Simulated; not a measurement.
# Co3O4: a series of runs

Runs on Co3O4, each read by itself: gap and moments.

The COD entry's cell or inner coordinates are ideal or old and differ from later refinements, so a difference from it is no clean test against experiment.

Method: DFT PBE+U, scalar-relativistic, plane waves, PAW.

2 further runs of the same task are left out: 2 set aside as unsound or not needed.

## Step 1: Starting point

It takes space group Fd-3m (No. 227, cubic). Conventional cell: a = 8.163 Å, b = 8.163 Å, c = 8.163 Å, α = 90.00°, β = 90.00°, γ = 90.00°. Around Co (site symmetry -3m) lie 6 O at 1.93 Å. Around Co (site symmetry -43m) lie 4 O at 1.97 Å. O (site symmetry 3m) has 4 Co at 1.93 to 1.97 Å as nearest neighbours.

Structure file:

```
CELL_PARAMETERS angstrom
0.00000 4.08152 4.08152
4.08152 0.00000 4.08152
4.08152 4.08152 0.00000
ATOMIC_POSITIONS crystal
Co 0.62500 0.62500 0.62500
Co 0.12500 0.62500 0.62500
Co 0.62500 0.62500 0.12500
Co 0.62500 0.12500 0.62500
Co 0.00000 0.00000 0.00000
Co 0.25000 0.25000 0.25000
O 0.38912 0.38912 0.38912
O 0.41735 0.86088 0.86088
O 0.38912 0.38912 0.83265
O 0.86088 0.41735 0.86088
O 0.83265 0.38912 0.38912
O 0.86088 0.86088 0.86088
O 0.38912 0.83265 0.38912
O 0.86088 0.86088 0.41735
```

## Step 2: Band edges and mean potential of the bulk

input.yaml reads:

```yaml
crystal:
  lattice:
    - [0.0, 4.0815220664, 4.0815220664]
    - [4.0815220664, 0.0, 4.0815220664]
    - [4.0815220664, 4.0815220664, 0.0]
  atoms:
    - { symbol: Co, position: [0.625, 0.625, 0.625] }
    - { symbol: Co, position: [0.125, 0.625, 0.625] }
    - { symbol: Co, position: [0.625, 0.625, 0.125] }
    - { symbol: Co, position: [0.625, 0.125, 0.625] }
    - { symbol: Co, position: [0.0, 0.0, 0.0], spin: 2.66 }
    - { symbol: Co, position: [0.25, 0.25, 0.25], spin: 2.66 }
    - { symbol: O, position: [0.389116448, 0.389116448, 0.389116448] }
    - { symbol: O, position: [0.417349344, 0.860883552, 0.860883552] }
    - { symbol: O, position: [0.389116448, 0.389116448, 0.832650656] }
    - { symbol: O, position: [0.860883552, 0.417349344, 0.860883552] }
    - { symbol: O, position: [0.832650656, 0.389116448, 0.389116448] }
    - { symbol: O, position: [0.860883552, 0.860883552, 0.860883552] }
    - { symbol: O, position: [0.389116448, 0.832650656, 0.389116448] }
    - { symbol: O, position: [0.860883552, 0.860883552, 0.417349344] }
basis:
  ecutwfc: 420
kpoints:
  mp_grid: { grid: [6, 6, 6] }
  band_path: { path: [VBM, CBM], npoints: 2 }
hamiltonian:
  xc: pbe
  hubbard: { sites: [{ species: Co, l: d, u_eff: 3.32 }] }
scf:
  occupations: { method: gaussian, width: 0.02 }
output:
  forces: true
  stress: true
  eigenvalues: true
  populations: true
magnetization:
  spin_polarized: true
```

The run is started by

```
dft run input.yaml --threads 4 --pin off --max-ram 10240MiB --backend cpu --events-out ev --progress --plain --runs-dir out
```

The log of the run, shortened:

```text
Warning: RAYON_NUM_THREADS=4 ignored (pool sized by the plan → 4); use --threads N
Co: projections on atomic orbitals take those of the free atom [Ne] 3s2 3p6 3d7 4s2, of charge +0.00 (hamiltonian.pseudopotentials.projection_atoms); the dataset's partial waves leave at most 1.4e-6 of an orbital's norm unspanned inside its sphere
O: projections on atomic orbitals take those of the free atom [He] 2s2 2p4, of charge +0.00 (hamiltonian.pseudopotentials.projection_atoms); the dataset's partial waves leave at most 1.9e-8 of an orbital's norm unspanned inside its sphere
[...]
Pseudopotentials: kind: paw
Pseudopotential: Co, paw, valence charge 17, recommended cutoff 420 eV (normal), Co.paw
Pseudopotential: O, paw, valence charge 6, recommended cutoff 420 eV (normal), O.paw
Functional definition: PBE
[...]
Crystal: 14 atoms, lattice volume = 135.987 Å³
Basis set: ecut = 420 eV, 2685 PW (Γ), exchange–correlation on 80×80×80 points (8 copies of the dense FFT grid, shifted against one another)
Bands: 94, of which v1, the nominal top of the filled ones, is band 75 counted from 1 (74 counted from 0)
Symmetry: 48 space group operations
Space group: Fd-3m (ITA 227), of the structure as read, at distance tolerance 5.1e-5 Å
Magnetic group: BNS 227.128 (UNI 1630), of the structure as read, at distance tolerance 5.1e-5 Å
k-points: 16 of 216
[...]
Starting moments: Σ|m| = 5.32 μB on 2 of 14 sites
[...]
WARN: an SCF from antiferromagnetic starting moments (0.00, 0.00, 0.00, 0.00, -2.66, 2.66, 0.00, 0.00, 0.00, 0.00, 0.00, 0.00, 0.00, 0.00 Bohr magnetons, atom by atom) was not made, by what the run has read of turns of its moments that order reads lower: the deck asks for what bars it, or [...]
NSCF: frozen V_eff on 4 k-points
NSCF: frozen V_eff on 3 k-points
SCF converged after 18 iterations
Magnetization: 6.0000 μB (78.0000 up, 72.0000 down)
Absolute magnetization: 6.0683 μB (∫|ρ↑−ρ↓|, with the PAW one-centre terms)
Spin contamination: 0.0288 ħ² per cell (⟨S²⟩ above its minimum at these occupations)
[...]
Free energy (F): -35282.268431 eV
[...]
E sigma→0 (E₀):  -35282.268431 eV
Fermi energy:    11.787080 eV
[...]
--- Forces (eV/Å), atoms counted from 1 ---
  atom   1  Co     0.00000000    -0.00000000    -0.00000000
  atom   2  Co     0.00000000    -0.00000000    -0.00000000
  atom   3  Co     0.00000000    -0.00000000     0.00000000
  atom   4  Co     0.00000000    -0.00000000    -0.00000000
  atom   5  Co     0.00000000    -0.00000000     0.00000000
  atom   6  Co     0.00000000    -0.00000000    -0.00000000
  atom   7  O      0.00001733     0.00001733     0.00001733
  atom   8  O     -0.00001733     0.00001733     0.00001733
[...]
--- Stress (GPa, compression-positive) ---
        0.000081       0.000000      -0.000000
       -0.000000       0.000081      -0.000000
       -0.000000      -0.000000       0.000081
  P = ⅓ Tr σ = 0.0001 GPa (0.001 kbar)
--- Band table (eV; the first three rows and the last of 32) ---
[...]
Occupation matrices written to <dir>
--- Löwdin populations: 14 sites ---
  site symbol       q [e]    m [muB]
     0     Co     15.8930     0.0627
     1     Co     15.8930     0.0627
     2     Co     15.8930     0.0627
     3     Co     15.8930     0.0627
     4     Co     15.7625     2.6262
     5     Co     15.7625     2.6262
     6      O      6.7872     0.0536
     7      O      6.7872     0.0536
     8      O      6.7872     0.0536
     9      O      6.7872     0.0536
    10      O      6.7872     0.0536
    11      O      6.7872     0.0536
    12      O      6.7872     0.0536
    13      O      6.7872     0.0536
  spilling = 0.004036 (of n_electrons = 150.000000)
```

Caution: the run may have ended on a state that is not the lowest.

Wall time 84 s (4 threads of Arm Neoverse V1, shared host); peak memory 1.8 GiB.

(Continued in part 2 of 2.)
